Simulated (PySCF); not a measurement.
# TiBr₄: electronic structure in real space, part 3 of 3

Aim: take TiBr₄ and analyse its density (charges, bond critical points, surface potential), see where an electron leaves and enters and measure its response to a uniform field.

PySCF 2.14.0; Gaussian basis, gas phase. The steps go on from the part before.

### 5 Response to an electric field (B3LYP/def2-svpd)

input.py reads:

```python
import numpy as np
from pyscf import gto, scf, dft
from pyscf.scf import atom_ks, atom_hf
from scipy.linalg import block_diag

def solve(mol, dm0=None, hcore=None):
    mf = (dft.UKS if mol.spin else dft.RKS)(mol, xc='b3lyp')
    mf.grids.level = 3
    mf = mf.density_fit(auxbasis='def2-universal-jkfit')
    mf.conv_tol, mf.max_cycle = 1e-8, 80
    if hcore is not None:
        mf.get_hcore = lambda *args: hcore
    mf.kernel(dm0)
    if not mf.converged:
        mf = mf.newton().run(mf.mo_coeff, mf.mo_occ, max_cycle=30)
    assert mf.converged, 'SCF not converged'
    return mf

mol = gto.M(atom='''
Br    -1.35261     1.87133    -0.39583
Ti    -0.00017     0.00004    -0.00004
Br    -1.35259    -1.87135     0.39585
Br     1.35266     0.39585     1.87128
Br     1.35265    -0.39586    -1.87128
''', basis='def2-svpd', charge=0, spin=0, verbose=4)
field = np.array([0.004, 0.0, 0.0])  # atomic units
mol.set_common_orig(mol.atom_charges() @ mol.atom_coords() / mol.atom_charges().sum())
mf = solve(mol)
out = dict(dm0=mf.make_rdm1(), d0=mf.dip_moment(unit='AU'), e0=mf.e_tot)
for name, sign in (('p', 1), ('m', -1)):
    h = mf.get_hcore() + sign * np.einsum('x,xij->ij', field, mol.intor('int1e_r'))
    mi = solve(mol, mf.make_rdm1(), h)
    out.update({'dm' + name: mi.make_rdm1(), 'd' + name: mi.dip_moment(unit='AU'), 'e' + name: mi.e_tot})
# spherically averaged free atoms, for the promolecule
atm = atom_ks.get_atm_nrks(mol, xc='b3lyp')
pro = block_diag(*[(atm[a[0]][2] * atm[a[0]][3]) @ atm[a[0]][2].T for a in mol._atom])
np.savez('result.npz', pro=pro, **out)
```

On the command line:

```sh
$ OMP_NUM_THREADS=1 python input.py
```

Output:

```text
[ENV] PYSCF_TMPDIR <dir>
[ENV] PYSCF_MAX_MEMORY 2200
[INPUT] verbose = 4
[INPUT] num. atoms = 5
[INPUT] num. electrons = 162
[INPUT] charge = 0
[INPUT] spin (= nelec alpha-beta = 2S) = 0
[INPUT] symmetry False subgroup None
[INPUT] Mole.unit = angstrom
[INPUT] Symbol           X                Y                Z      unit          X                Y                Z       unit  Magmom
[INPUT]  1 Br    -1.352610000000   1.871330000000  -0.395830000000 AA   -2.556062453348   3.536301188682  -0.748010291887 Bohr   0.0
[INPUT]  2 Ti    -0.000170000000   0.000040000000  -0.000040000000 AA   -0.000321253441   0.000075589045  -0.000075589045 Bohr   0.0
[INPUT]  3 Br    -1.352590000000  -1.871350000000   0.395850000000 AA   -2.556024658825  -3.536338983205   0.748048086409 Bohr   0.0
[INPUT]  4 Br     1.352660000000   0.395850000000   1.871280000000 AA    2.556156939654   0.748048086409   3.536206702376 Bohr   0.0
[INPUT]  5 Br     1.352650000000  -0.395860000000  -1.871280000000 AA    2.556138042393  -0.748066983670  -3.536206702376 Bohr   0.0

nuclear repulsion = 1712.43120740483
number of shells = 72
number of NR pGTOs = 408
number of NR cGTOs = 198
basis = def2-svpd
ecp = {}

******** <class 'pyscf.df.df_jk.DFRKS'> ********
method = DFRKS
initial guess = minao
damping factor = 0
level_shift factor = 0
DIIS = <class 'pyscf.scf.diis.CDIIS'>
diis_start_cycle = 1
diis_space = 8
diis_damp = 0
SCF conv_tol = 1e-08
SCF conv_tol_grad = None
SCF max_cycles = 80
direct_scf = False
XC library pyscf.dft.libxc version 7.0.0
    S. Lehtola, C. Steigemann, M. J.T. Oliveira, and M. A.L. Marques.,  SoftwareX 7, 1–5 (2018)
XC functionals = b3lyp
    P. J. Stephens, F. J. Devlin, C. F. Chabalowski, and M. J. Frisch.,  J. Phys. Chem. 98, 11623 (1994)
radial grids:
    Treutler-Ahlrichs [JCP 102, 346 (1995); DOI:10.1063/1.469408] (M4) radial grids

becke partition: Becke, JCP 88, 2547 (1988); DOI:10.1063/1.454033
pruning grids: <function nwchem_prune at 0x700f3c667600>
grids dens level: 3
symmetrized grids: False
atomic radii adjust function: <function treutler_atomic_radii_adjust at 0x700f3c667ba0>
small_rho_cutoff = 0
Set gradient conv threshold to 0.0001
Initial guess from minao.
tot grids = 102600
******** <class 'pyscf.df.df.DF'> ********
auxbasis = def2-universal-jkfit
init E= -11141.2010263057
  HOMO = -0.339668351883485  LUMO = -0.162850055747217  gap/eV = 4.81147
cycle= 1 E= -11145.0015797121  delta_E= -3.8  |g|= 0.643  |ddm|= 3.19
  HOMO = -0.310286489064227  LUMO = -0.304823775536202  gap/eV = 0.14865
cycle= 2 E= -11134.489092632  delta_E= 10.5  |g|=  7.2  |ddm|= 4.32
  HOMO = -0.30610388681623  LUMO = -0.211603731426216  gap/eV = 2.57148
cycle= 3 E= -11144.7516296118  delta_E= -10.3  |g|= 1.35  |ddm|= 3.09
  HOMO = -0.309517040593391  LUMO = -0.183450539143998  gap/eV = 3.43044
cycle= 4 E= -11145.0650341168  delta_E= -0.313  |g|= 0.544  |ddm|= 0.475
  HOMO = -0.313468920272009  LUMO = -0.152854931961531  gap/eV = 4.37053
cycle= 5 E= -11145.1345420915  delta_E= -0.0695  |g|= 0.0364  |ddm|= 0.451
  HOMO = -0.313974045453504  LUMO = -0.155980476265676  gap/eV = 4.29922
cycle= 6 E= -11145.1348716308  delta_E= -0.00033  |g|= 0.00849  |ddm|= 0.0369
  HOMO = -0.314237435263405  LUMO = -0.156598846372801  gap/eV = 4.28956
cycle= 7 E= -11145.1348902272  delta_E= -1.86e-05  |g|= 0.00219  |ddm|= 0.0102
  HOMO = -0.314294154176044  LUMO = -0.156541877819295  gap/eV = 4.29266
cycle= 8 E= -11145.134891452  delta_E= -1.22e-06  |g|= 0.00096  |ddm|= 0.00316
  HOMO = -0.314268748819693  LUMO = -0.156405687358392  gap/eV = 4.29567
cycle= 9 E= -11145.1348916502  delta_E= -1.98e-07  |g|= 0.000524  |ddm|= 0.00122
  HOMO = -0.31427615464663  LUMO = -0.156442900005742  gap/eV = 4.29486
cycle= 10 E= -11145.1348917256  delta_E= -7.54e-08  |g|= 9.77e-05  |ddm|= 0.000547
  HOMO = -0.314277616005289  LUMO = -0.156435946872369  gap/eV = 4.29509
cycle= 11 E= -11145.1348917281  delta_E= -2.53e-09  |g|= 1.79e-05  |ddm|= 9.39e-05
  HOMO = -0.314276157325923  LUMO = -0.156439893315923  gap/eV = 4.29494
Extra cycle  E= -11145.1348917266  delta_E= 1.51e-09  |g|= 7.83e-05  |ddm|= 7.79e-05
converged SCF energy = -11145.1348917266
Dipole moment(X, Y, Z, A.U.): -0.00054,  0.00015, -0.00014

******** <class 'pyscf.df.df_jk.DFRKS'> ********
method = DFRKS
initial guess = minao
damping factor = 0
level_shift factor = 0
DIIS = <class 'pyscf.scf.diis.CDIIS'>
diis_start_cycle = 1
diis_space = 8
diis_damp = 0
SCF conv_tol = 1e-08
SCF conv_tol_grad = None
SCF max_cycles = 80
direct_scf = False
XC library pyscf.dft.libxc version 7.0.0
    S. Lehtola, C. Steigemann, M. J.T. Oliveira, and M. A.L. Marques.,  SoftwareX 7, 1–5 (2018)
XC functionals = b3lyp
    P. J. Stephens, F. J. Devlin, C. F. Chabalowski, and M. J. Frisch.,  J. Phys. Chem. 98, 11623 (1994)
radial grids:
    Treutler-Ahlrichs [JCP 102, 346 (1995); DOI:10.1063/1.469408] (M4) radial grids

becke partition: Becke, JCP 88, 2547 (1988); DOI:10.1063/1.454033
pruning grids: <function nwchem_prune at 0x700f3c667600>
grids dens level: 3
symmetrized grids: False
atomic radii adjust function: <function treutler_atomic_radii_adjust at 0x700f3c667ba0>
small_rho_cutoff = 0
Overwritten attributes  get_hcore  of <class 'pyscf.df.df_jk.DFRKS'>
Set gradient conv threshold to 0.0001
tot grids = 102600
******** <class 'pyscf.df.df.DF'> ********
auxbasis = def2-universal-jkfit
init E= -11145.1348895844
  HOMO = -0.307862472935897  LUMO = -0.156652426178349  gap/eV = 4.11463
cycle= 1 E= -11145.1345650832  delta_E= 0.000325  |g|= 0.0583  |ddm|= 0.152
  HOMO = -0.310771781624562  LUMO = -0.154065368868084  gap/eV = 4.26420
cycle= 2 E= -11145.1319435722  delta_E= 0.00262  |g|= 0.108  |ddm|= 0.225
  HOMO = -0.312768876749127  LUMO = -0.159569921602598  gap/eV = 4.16876
cycle= 3 E= -11145.135370391  delta_E= -0.00343  |g|= 0.0467  |ddm|= 0.149
  HOMO = -0.312275346388037  LUMO = -0.155914291400159  gap/eV = 4.25480
cycle= 4 E= -11145.1359201782  delta_E= -0.00055  |g|= 0.0113  |ddm|= 0.0443
  HOMO = -0.312271063167247  LUMO = -0.156575455099394  gap/eV = 4.23669
cycle= 5 E= -11145.1359519103  delta_E= -3.17e-05  |g|= 0.000674  |ddm|= 0.01
  HOMO = -0.312242058426144  LUMO = -0.156536473548694  gap/eV = 4.23696
cycle= 6 E= -11145.1359520389  delta_E= -1.29e-07  |g|= 0.00023  |ddm|= 0.000898
  HOMO = -0.312246265845177  LUMO = -0.156528571158729  gap/eV = 4.23729
cycle= 7 E= -11145.1359520553  delta_E= -1.64e-08  |g|= 1.59e-05  |ddm|= 0.000268
  HOMO = -0.312246600956702  LUMO = -0.156527560442681  gap/eV = 4.23733
cycle= 8 E= -11145.1359520554  delta_E= -1e-10  |g|= 7.85e-06  |ddm|= 3.67e-05
  HOMO = -0.312247213025295  LUMO = -0.156530374063745  gap/eV = 4.23727
Extra cycle  E= -11145.1359520551  delta_E= 2.98e-10  |g|= 3.35e-05  |ddm|= 3.37e-05
converged SCF energy = -11145.1359520551
Dipole moment(X, Y, Z, A.U.):  0.53075,  0.00015, -0.00014

******** <class 'pyscf.df.df_jk.DFRKS'> ********
method = DFRKS
initial guess = minao
damping factor = 0
level_shift factor = 0
DIIS = <class 'pyscf.scf.diis.CDIIS'>
diis_start_cycle = 1
diis_space = 8
diis_damp = 0
SCF conv_tol = 1e-08
SCF conv_tol_grad = None
SCF max_cycles = 80
direct_scf = False
XC library pyscf.dft.libxc version 7.0.0
    S. Lehtola, C. Steigemann, M. J.T. Oliveira, and M. A.L. Marques.,  SoftwareX 7, 1–5 (2018)
XC functionals = b3lyp
    P. J. Stephens, F. J. Devlin, C. F. Chabalowski, and M. J. Frisch.,  J. Phys. Chem. 98, 11623 (1994)
radial grids:
    Treutler-Ahlrichs [JCP 102, 346 (1995); DOI:10.1063/1.469408] (M4) radial grids

becke partition: Becke, JCP 88, 2547 (1988); DOI:10.1063/1.454033
pruning grids: <function nwchem_prune at 0x700f3c667600>
grids dens level: 3
symmetrized grids: False
atomic radii adjust function: <function treutler_atomic_radii_adjust at 0x700f3c667ba0>
small_rho_cutoff = 0
Set gradient conv threshold to 0.0001
tot grids = 102600
******** <class 'pyscf.df.df.DF'> ********
auxbasis = def2-universal-jkfit
init E= -11145.1348938688
  HOMO = -0.307885489324005  LUMO = -0.156652355815468  gap/eV = 4.11526
cycle= 1 E= -11145.1345695818  delta_E= 0.000324  |g|= 0.0583  |ddm|= 0.152
  HOMO = -0.310751586682047  LUMO = -0.154082379648456  gap/eV = 4.26319
cycle= 2 E= -11145.1319528448  delta_E= 0.00262  |g|= 0.108  |ddm|= 0.225
  HOMO = -0.312783176026958  LUMO = -0.159554845839542  gap/eV = 4.16956
cycle= 3 E= -11145.1353810974  delta_E= -0.00343  |g|= 0.0465  |ddm|= 0.149
  HOMO = -0.312293567596604  LUMO = -0.155911723938753  gap/eV = 4.25537
cycle= 4 E= -11145.1359241886  delta_E= -0.000543  |g|= 0.0114  |ddm|= 0.0442
  HOMO = -0.312289551182036  LUMO = -0.156576863854568  gap/eV = 4.23716
cycle= 5 E= -11145.1359562331  delta_E= -3.2e-05  |g|= 0.000673  |ddm|= 0.0101
  HOMO = -0.312260594327313  LUMO = -0.156537992112732  gap/eV = 4.23743
cycle= 6 E= -11145.1359563612  delta_E= -1.28e-07  |g|= 0.00023  |ddm|= 0.000897
  HOMO = -0.312264789636006  LUMO = -0.156530106627704  gap/eV = 4.23776
cycle= 7 E= -11145.1359563775  delta_E= -1.64e-08  |g|= 1.59e-05  |ddm|= 0.000268
  HOMO = -0.312265121359983  LUMO = -0.156529097730379  gap/eV = 4.23779
cycle= 8 E= -11145.1359563776  delta_E= -8.91e-11  |g|= 7.84e-06  |ddm|= 3.67e-05
  HOMO = -0.312265734556815  LUMO = -0.156531907632897  gap/eV = 4.23773
Extra cycle  E= -11145.1359563774  delta_E= 2.66e-10  |g|= 3.34e-05  |ddm|= 3.37e-05
converged SCF energy = -11145.1359563774
Dipole moment(X, Y, Z, A.U.): -0.53183,  0.00015, -0.00015
Spherically averaged atomic KS for {'Br', 'Ti'}

******** <class 'pyscf.scf.atom_ks.AtomSphAverageRKS'> ********
method = AtomSphAverageRKS
initial guess = vsap
damping factor = 0
level_shift factor = 0
diis_start_cycle = 1
diis_space = 12
SCF conv_tol = 1e-09
SCF conv_tol_grad = None
SCF max_cycles = 50
direct_scf = True
direct_scf_tol = 1e-13
XC library pyscf.dft.libxc version 7.0.0
    S. Lehtola, C. Steigemann, M. J.T. Oliveira, and M. A.L. Marques.,  SoftwareX 7, 1–5 (2018)
XC functionals = b3lyp
    P. J. Stephens, F. J. Devlin, C. F. Chabalowski, and M. J. Frisch.,  J. Phys. Chem. 98, 11623 (1994)
radial grids:
    Treutler-Ahlrichs [JCP 102, 346 (1995); DOI:10.1063/1.469408] (M4) radial grids

becke partition: Becke, JCP 88, 2547 (1988); DOI:10.1063/1.454033
pruning grids: <function nwchem_prune at 0x700f3c667600>
grids dens level: 3
symmetrized grids: False
atomic radii adjust function: <function treutler_atomic_radii_adjust at 0x700f3c667ba0>
User specified grid scheme (100, 434)
small_rho_cutoff = 0
Set gradient conv threshold to 3.16228e-05
tot grids = 22928
init E= -861.352217404717
cycle= 1 E= -861.356206164279  delta_E= -0.00399  |g|=    0  |ddm|= 0.289
cycle= 2 E= -861.357862588606  delta_E= -0.00166  |g|=    0  |ddm|= 0.325
cycle= 3 E= -861.362482969112  delta_E= -0.00462  |g|=    0  |ddm|= 0.173
cycle= 4 E= -861.362494416361  delta_E= -1.14e-05  |g|=    0  |ddm|= 0.0335
cycle= 5 E= -861.362525523605  delta_E= -3.11e-05  |g|=    0  |ddm|= 0.016
cycle= 6 E= -861.362525595327  delta_E= -7.17e-08  |g|=    0  |ddm|= 0.00219
cycle= 7 E= -861.362525794372  delta_E= -1.99e-07  |g|=    0  |ddm|= 0.00116
cycle= 8 E= -861.362525794798  delta_E= -4.26e-10  |g|=    0  |ddm|= 0.000202
Extra cycle  E= -861.36252579509  delta_E= -2.92e-10  |g|=    0  |ddm|= 0.000167
Atomic HF for atom  Br  converged. SCF energy = -861.36252579509

******** <class 'pyscf.scf.atom_ks.AtomSphAverageRKS'> ********
method = AtomSphAverageRKS
initial guess = vsap
damping factor = 0
level_shift factor = 0
diis_start_cycle = 1
diis_space = 12
SCF conv_tol = 1e-09
SCF conv_tol_grad = None
SCF max_cycles = 50
direct_scf = True
direct_scf_tol = 1e-13
XC library pyscf.dft.libxc version 7.0.0
    S. Lehtola, C. Steigemann, M. J.T. Oliveira, and M. A.L. Marques.,  SoftwareX 7, 1–5 (2018)
XC functionals = b3lyp
    P. J. Stephens, F. J. Devlin, C. F. Chabalowski, and M. J. Frisch.,  J. Phys. Chem. 98, 11623 (1994)
radial grids:
    Treutler-Ahlrichs [JCP 102, 346 (1995); DOI:10.1063/1.469408] (M4) radial grids

becke partition: Becke, JCP 88, 2547 (1988); DOI:10.1063/1.454033
pruning grids: <function nwchem_prune at 0x700f3c667600>
grids dens level: 3
symmetrized grids: False
atomic radii adjust function: <function treutler_atomic_radii_adjust at 0x700f3c667ba0>
User specified grid scheme (100, 434)
small_rho_cutoff = 0
Set gradient conv threshold to 3.16228e-05
tot grids = 23144
init E= 863.323447620918
cycle= 1 E= 863.316893101025  delta_E= -0.00655  |g|=    0  |ddm|= 1.12
cycle= 2 E= 863.315847508535  delta_E= -0.00105  |g|=    0  |ddm|= 0.249
cycle= 3 E= 863.315136134675  delta_E= -0.000711  |g|=    0  |ddm|= 0.131
cycle= 4 E= 863.315102755438  delta_E= -3.34e-05  |g|=    0  |ddm|= 0.0467
cycle= 5 E= 863.315080530512  delta_E= -2.22e-05  |g|=    0  |ddm|= 0.0232
cycle= 6 E= 863.31507948237  delta_E= -1.05e-06  |g|=    0  |ddm|= 0.00824
cycle= 7 E= 863.315078787914  delta_E= -6.94e-07  |g|=    0  |ddm|= 0.00411
cycle= 8 E= 863.315078755042  delta_E= -3.29e-08  |g|=    0  |ddm|= 0.00146
cycle= 9 E= 863.315078733281  delta_E= -2.18e-08  |g|=    0  |ddm|= 0.000729
cycle= 10 E= 863.315078732251  delta_E= -1.03e-09  |g|=    0  |ddm|= 0.000258
cycle= 11 E= 863.315078731531  delta_E= -7.2e-10  |g|=    0  |ddm|= 8.55e-05
Extra cycle  E= 863.31507873152  delta_E= -1.03e-11  |g|=    0  |ddm|= 2.59e-05
Atomic HF for atom  Ti  converged. SCF energy = 863.31507873152
```

Run time: 45 s. Hardware: 1 thread of AMD EPYC 9R45 (Zen 5), shared host; peak memory 1.3 GiB.

### 6 Analysis of result.npz

Change of the density in a field of 0.21 V/Å.

The induced dipole is 1.35 D (along the field); α along this axis, from the fields in both directions, is 133 bohr³ (19.7 Å³).

Electrons gather most on Br1 and Br3 alike (Hirshfeld charge changes by −0.025 e) and leave Br4 and Br5 alike most (+0.025 e); 0.091 electrons are displaced in all.

### 7 Outcome

The summary covers parts 1 to 3.

```
                                        quantity            value
                 dipole moment (B3LYP/def2-svpd)           0.00 D
                    HOMO, LUMO (B3LYP/def2-svpd)  -8.55, -4.26 eV
polarisability along the field (B3LYP/def2-svpd)      132.8 bohr³
```

What this shows: At B3LYP/def2-svpd: The highest Hirshfeld charge is on Ti2 (+0.33 e), the lowest on Br1, Br3, Br4 and Br5 (−0.08 e). The geometry was not optimised at these levels.
